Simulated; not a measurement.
# GaAsH3 (doublet): one geometry, many settings at a displaced geometry (v2), part 2 of 2

Gaussian basis; the settings change from run to run. Earlier steps stand in the parts before.

## (6) CCSD(T)/6-31G

File in.yaml:

```yaml
crystal:
  periodic: [false, false, false]
  atoms:
    - {symbol: Ga, position_ang: [0.065105, 0.050208, 1.271004]}
    - {symbol: As, position_ang: [-0.036104, -0.032205, -1.175718]}
    - {symbol: H, position_ang: [0.056069, -1.373540, 2.055446]}
    - {symbol: H, position_ang: [-1.187222, -0.900787, -1.144935]}
    - {symbol: H, position_ang: [-0.688770, 1.195076, -1.437876]}
basis:
  gaussian: {orbitals: 6-31G}
magnetization: {spin_polarized: false, initial_magnetization: 1}
hamiltonian: {xc: {name: PBE}}
correlation: {method: ccsd_t, electrons: outside_noble_gas}
scf: {lower_state_search: off}
```

Started as:

```bash
$ dft run in.yaml --threads 1 --pin off --events-out ev --progress --plain --max-ram 2393MiB
```

Log:

```text
Functional definition: PBE
  name "PBE"
  cite "Perdew, Burke & Ernzerhof, Phys. Rev. Lett. 77, 3865 (1996) doi:10.1103/PhysRevLett.77.3865"
  parent pbe
  parameter kappa = 0.804
  parameter beta = 0.06672455060314922
  exchange = pbe_x(kappa = kappa, mu = beta*pi^2/3)
  correlation = pbe_c(beta = beta)
these checks for a lower state are left out or cut short: stability, starts, cluster_reference, orbital_swaps, neighbouring_geometries, increment
600 factors; integrals over basis functions are off by at most 5.6e-4 eV
mean field evaluation 1: about -113228.8958 eV, gradient 1.9e1 eV
mean field evaluation 2: about -113228.8863 eV, gradient 1.9e1 eV
mean field evaluation 4: about -113229.6181 eV, gradient 7.7e0 eV
mean field evaluation 8: about -113229.8868 eV, gradient 9.7e-2 eV
mean field evaluation 16: about -113229.8869 eV, gradient 6.2e-6 eV
mean field -113229.88686932 eV, -4161.1215924737 hartree, gradient 6.2e-6 eV, S^2 0.750000; 0 other end points of the search recorded, 0 dependent functions left out
28 core orbitals not correlated: weight in the atoms' cores, before any rotation towards them, 0.994 or more for the frozen orbitals, at most 0.002 for the correlated occupied ones
reference -113156.76129745 eV, -4158.4342772735 hartree; 6, 5 occupied and 30, 31 virtual orbitals, 600 factors
second order -2.49888159 eV of doubles, -0.37112556 eV of singles
cycle   1  -3.27371303 eV  change   -4.1e-1 eV  update   6.3e-2
cycle   2  -3.44778786 eV  change   -1.7e-1 eV  update   2.3e-2
cycle   3  -3.48405121 eV  change   -3.6e-2 eV  update   8.0e-3
cycle   4  -3.48433783 eV  change   -2.9e-4 eV  update   2.5e-3
cycle   5  -3.48439899 eV  change   -6.1e-5 eV  update   9.2e-4
cycle   6  -3.48418471 eV  change    2.1e-4 eV  update   4.3e-4
cycle   7  -3.48418014 eV  change    4.6e-6 eV  update   2.0e-4
cycle   8  -3.48421339 eV  change   -3.3e-5 eV  update   9.2e-5
cycle   9  -3.48419182 eV  change    2.2e-5 eV  update   4.8e-5
cycle  10  -3.48419984 eV  change   -8.0e-6 eV  update   2.4e-5
cycle  11  -3.48419892 eV  change    9.2e-7 eV  update   1.1e-5
perturbative correction -0.06654886 eV, -0.0024456257 hartree
Total energy: -113160.31204523 eV, -4158.5647648476 hartree
Checks for a lower state left out: stability, starts, cluster_reference, orbital_swaps, neighbouring_geometries, increment
```

It took 6 s on 1 thread of Intel Xeon at 2.50GHz, shared host.

From the report: correlation -3.5507 eV; T1 0.029; largest double amplitude 0.03. The orbitals are Kohn-Sham ones, so correlation energy and T1 don't compare with those on Hartree-Fock orbitals.

## (7) BCCD on ROHF/cc-pVDZ

Changes to in.yaml since step 6:

```diff
@@ -9,6 +9,5 @@
 basis:
-  gaussian: {orbitals: 6-31G}
+  gaussian: {orbitals: cc-pVDZ}
 magnetization: {spin_polarized: false, initial_magnetization: 1}
-hamiltonian: {xc: {name: PBE}}
-correlation: {method: ccsd_t, electrons: outside_noble_gas}
-scf: {lower_state_search: off}
+correlation: {method: bccd, electrons: outside_noble_gas}
+output: {forces: true}
```

Launched as before.

Log:

```text
Functional definition: HF
  name "HF"
  cite "Fock, Z. Phys. 61, 126 (1930) doi:10.1007/BF01340294"
  parent pbe
  exchange = exact_x
  correlation = 0
776 factors; integrals over basis functions are off by at most 1.2e-3 eV
mean field evaluation 1: about -113173.8502 eV, gradient 1.0e1 eV
mean field evaluation 2: about -113173.8530 eV, gradient 1.0e1 eV
mean field evaluation 4: about -113174.7754 eV, gradient 1.6e0 eV
mean field evaluation 8: about -113174.8061 eV, gradient 1.8e-4 eV
mean field evaluation 16: about -113174.8029 eV, gradient 9.3e-2 eV
mean field evaluation 32: about -113171.0731 eV, gradient 3.1e0 eV
mean field -113174.80608685 eV, -4159.0974110529 hartree, gradient 2.6e-6 eV, S^2 0.750000; 1 other end points of the search recorded, 0 dependent functions left out
determinant -113174.80608685 eV, -4159.0974110529 hartree, with singles and doubles -113180.15329268 eV, -4159.2939172427 hartree
determinant -113172.70601393 eV, -4159.0202347967 hartree, with singles and doubles -113178.31461627 eV, -4159.2263471310 hartree
28 core orbitals not correlated: weight in the atoms' cores, before any rotation towards them, 0.999 or more for the frozen orbitals, at most 0.001 for the correlated occupied ones
reference -113174.80608685 eV, -4159.0974110529 hartree; 6, 5 occupied and 35, 36 virtual orbitals, 776 factors
second order -4.37427355 eV of doubles, -0.02489197 eV of singles
cycle   1  -5.34470226 eV  change    2.5e-3 eV  update   5.7e-3
cycle   2  -5.34366759 eV  change    1.0e-3 eV  update   2.2e-3
cycle   3  -5.34296733 eV  change    7.0e-4 eV  update   1.4e-3
cycle   4  -5.34306311 eV  change   -9.6e-5 eV  update   6.9e-4
cycle   5  -5.34333372 eV  change   -2.7e-4 eV  update   2.8e-4
cycle   6  -5.34334990 eV  change   -1.6e-5 eV  update   1.3e-4
cycle   7  -5.34336274 eV  change   -1.3e-5 eV  update   5.9e-5
cycle   8  -5.34336033 eV  change    2.4e-6 eV  update   2.4e-5
cycle   9  -5.34335287 eV  change    7.5e-6 eV  update   1.2e-5
cycle  10  -5.34335163 eV  change    1.2e-6 eV  update   6.4e-6
cycle  11  -5.34335234 eV  change   -7.1e-7 eV  update   3.4e-6
cycle  12  -5.34335276 eV  change   -4.2e-7 eV  update   1.7e-6
cycle  13  -5.34335283 eV  change   -7.7e-8 eV  update   8.1e-7
the calculation of the forces begins
mean field evaluation 64: about -113174.8061 eV, gradient 2.6e-6 eV
Total energy: -113180.14943968 eV, -4159.2937756478 hartree
Atom 0 at     0.065105     0.050208     1.271004 Å, force    -0.017532    -0.019742     0.404520 eV/Å
Atom 1 at    -0.036104    -0.032205    -1.175718 Å, force     2.918531    -1.286620     0.102182 eV/Å
Atom 2 at     0.056069    -1.373540     2.055446 Å, force     0.019791     0.132538    -0.104239 eV/Å
Atom 3 at    -1.187222    -0.900787    -1.144935 Å, force    -1.589119    -0.950647    -0.054639 eV/Å
Atom 4 at    -0.688770     1.195076    -1.437876 Å, force    -1.331671     2.124472    -0.347825 eV/Å
Dipole moment:    -0.110367     0.102528     0.039139 e Å
```

Wall time 32 s (1 thread of Intel Xeon at 2.50GHz, shared host).

From the report: correlation -5.3434 eV; largest double amplitude 0.04.

## (8) HF/def2-SVP

Changes to in.yaml since step 7:

```diff
@@ -9,5 +9,5 @@
 basis:
-  gaussian: {orbitals: cc-pVDZ}
-magnetization: {spin_polarized: false, initial_magnetization: 1}
-correlation: {method: bccd, electrons: outside_noble_gas}
-output: {forces: true}
+  gaussian: {orbitals: def2-SVP}
+magnetization: {spin_polarized: true, initial_magnetization: 1}
+hamiltonian: {xc: hf}
+output: {forces: true, orbitals: {seedname: orbitals}}
```

Same command.

Log:

```text
Functional definition: HF
  name "HF"
  cite "Fock, Z. Phys. 61, 126 (1930) doi:10.1007/BF01340294"
  parent pbe
  exchange = exact_x
  correlation = 0
791 factors; integrals over basis functions are off by at most 1.2e-3 eV
mean field evaluation 1: about -113161.2182 eV, gradient 8.2e0 eV
mean field evaluation 2: about -113161.2284 eV, gradient 8.3e0 eV
mean field evaluation 4: about -113162.2009 eV, gradient 2.0e0 eV
mean field evaluation 8: about -113162.2513 eV, gradient 4.8e-3 eV
mean field -113162.25133413 eV, -4158.6360324005 hartree, gradient 1.7e-5 eV, S^2 0.759708; 0 other end points of the search recorded, 0 dependent functions left out
the calculation of the forces begins
reference -113162.25133413 eV, -4158.6360324005 hartree; 34, 33 occupied and 45, 46 virtual orbitals, 791 factors
Total energy: -113162.25133413 eV, -4158.6360324005 hartree
Atom 0 at     0.065105     0.050208     1.271004 Å, force     0.028440    -0.227047     0.400816 eV/Å
Atom 1 at    -0.036104    -0.032205    -1.175718 Å, force     2.497276    -1.203716     0.271723 eV/Å
Atom 2 at     0.056069    -1.373540     2.055446 Å, force     0.012924     0.342730    -0.216876 eV/Å
Atom 3 at    -1.187222    -0.900787    -1.144935 Å, force    -1.358174    -0.837479    -0.122440 eV/Å
Atom 4 at    -0.688770     1.195076    -1.437876 Å, force    -1.180465     1.925512    -0.333223 eV/Å
Dipole moment:    -0.120840     0.131195     0.104489 e Å
```

Wall time 7 s (1 thread of Intel Xeon at 2.50GHz, shared host).

From the report: ⟨S²⟩ of the determinant 0.760 (pure doublet: 0.75).

## (9) CASSCF(3,4)/6-31G

Changes to in.yaml since step 8:

```diff
@@ -9,5 +9,5 @@
 basis:
-  gaussian: {orbitals: def2-SVP}
-magnetization: {spin_polarized: true, initial_magnetization: 1}
-hamiltonian: {xc: hf}
-output: {forces: true, orbitals: {seedname: orbitals}}
+  gaussian: {orbitals: 6-31G}
+magnetization: {spin_polarized: false, initial_magnetization: 1}
+hamiltonian: {pseudopotentials: {relativity: scalar}}
+correlation: {active_space: {window: {electrons: 3, orbitals: 4}, states: [{multiplicity: 2, weights: [1, 1, 1]}], root: 0}}
```

The command is unchanged.

Log:

```text
Functional definition: HF
  name "HF"
  cite "Fock, Z. Phys. 61, 126 (1930) doi:10.1007/BF01340294"
  parent pbe
  exchange = exact_x
  correlation = 0
1075 factors; integrals over basis functions are off by at most 2.1e-7 eV
mean field evaluation 1: about -114107.5922 eV, gradient 1.2e1 eV
mean field evaluation 2: about -114107.6357 eV, gradient 1.2e1 eV
mean field evaluation 4: about -114108.4699 eV, gradient 2.1e0 eV
mean field evaluation 8: about -114108.5017 eV, gradient 1.5e-1 eV
mean field -114108.50201099 eV, -4193.4101033832 hartree, gradient 3.1e-6 eV, S^2 0.750000; 0 other end points of the search recorded, 0 dependent functions left out
reference -114108.50201099 eV, -4193.4101033832 hartree; 34, 33 occupied and 30, 31 virtual orbitals, 1075 factors
state -114108.67666394 eV, -4193.4165217606 hartree
state -114106.82176877 eV, -4193.3483556204 hartree
state -114105.24166684 eV, -4193.2902879457 hartree
Total energy: -114108.67666394 eV, -4193.4165217606 hartree
Relativity: scalar
```

Wall time 13 s (1 thread of Intel Xeon at 2.50GHz, shared host).

From the report: 24 determinants; active occupations (of the averaged states) 1.64, 0.94, 0.36, 0.06.

## (10) HF/6-31G

Changes to in.yaml since step 9:

```diff
@@ -11,3 +11,3 @@
 magnetization: {spin_polarized: false, initial_magnetization: 1}
-hamiltonian: {pseudopotentials: {relativity: scalar}}
-correlation: {active_space: {window: {electrons: 3, orbitals: 4}, states: [{multiplicity: 2, weights: [1, 1, 1]}], root: 0}}
+hamiltonian: {xc: hf}
+output: {orbitals: {seedname: orbitals}}
```

The command is unchanged.

Log:

```text
Functional definition: HF
  name "HF"
  cite "Fock, Z. Phys. 61, 126 (1930) doi:10.1007/BF01340294"
  parent pbe
  exchange = exact_x
  correlation = 0
600 factors; integrals over basis functions are off by at most 5.6e-4 eV
mean field evaluation 1: about -113156.6080 eV, gradient 1.0e1 eV
mean field evaluation 2: about -113156.6495 eV, gradient 1.0e1 eV
mean field evaluation 4: about -113157.5105 eV, gradient 2.1e0 eV
mean field evaluation 8: about -113157.5398 eV, gradient 1.2e-1 eV
mean field -113157.54002735 eV, -4158.4628950696 hartree, gradient 2.3e-5 eV, S^2 0.750000; 0 other end points of the search recorded, 0 dependent functions left out
reference -113157.54002735 eV, -4158.4628950696 hartree; 34, 33 occupied and 30, 31 virtual orbitals, 600 factors
Total energy: -113157.54002735 eV, -4158.4628950696 hartree
```

Run time: 3.7 s. Hardware: 1 thread of Intel Xeon at 2.50GHz, shared host.

## (11) All runs side by side

Where basis and cores are those of an earlier UCCSDT(Q)/cc-pVDZ run (-113180.3415 eV), and the state is the same kind, the miss against it is given.

```tsv
level	correlated	functions	energy (eV)	from UCCSDT(Q) (meV)	time
MP2 on UHF/STO-3G	outside noble gas	39	-111894.4510		31 s
BCCD on UHF/cc-pVDZ (beside a point charge)	outside noble gas	69	-113180.1919		18 s
CCSD(T)/def2-SVP (on B3LYP orbitals)	outside noble gas	79	-113167.3677		15 s
HF/cc-pVDZ		69	-113174.8061	5535.4	8 s
CCSD(T)/6-31G (on PBE orbitals)	outside noble gas	64	-113160.3120		6 s
BCCD on ROHF/cc-pVDZ	outside noble gas	69	-113180.1494	192.1	32 s
HF/def2-SVP		79	-113162.2513		7 s
CASSCF(3,4)/6-31G (lowest root of an average, relativity set)		64	-114108.6767		13 s
HF/6-31G		64	-113157.5400		3.7 s
```

## (12) What came out

The summary covers parts 1 to 2.

```
quantity                       value
    runs                           9
quickest             HF/6-31G, 3.7 s
 slowest  BCCD on ROHF/cc-pVDZ, 32 s
```

Total energies in different bases, with other cores or another treatment of relativity can't be set against each other. BCCD on ROHF/cc-pVDZ took 9 times as long as HF/6-31G; the jobs differ in more than the method. Hartree-Fock, CASSCF and CASCI lack dynamic correlation by design.
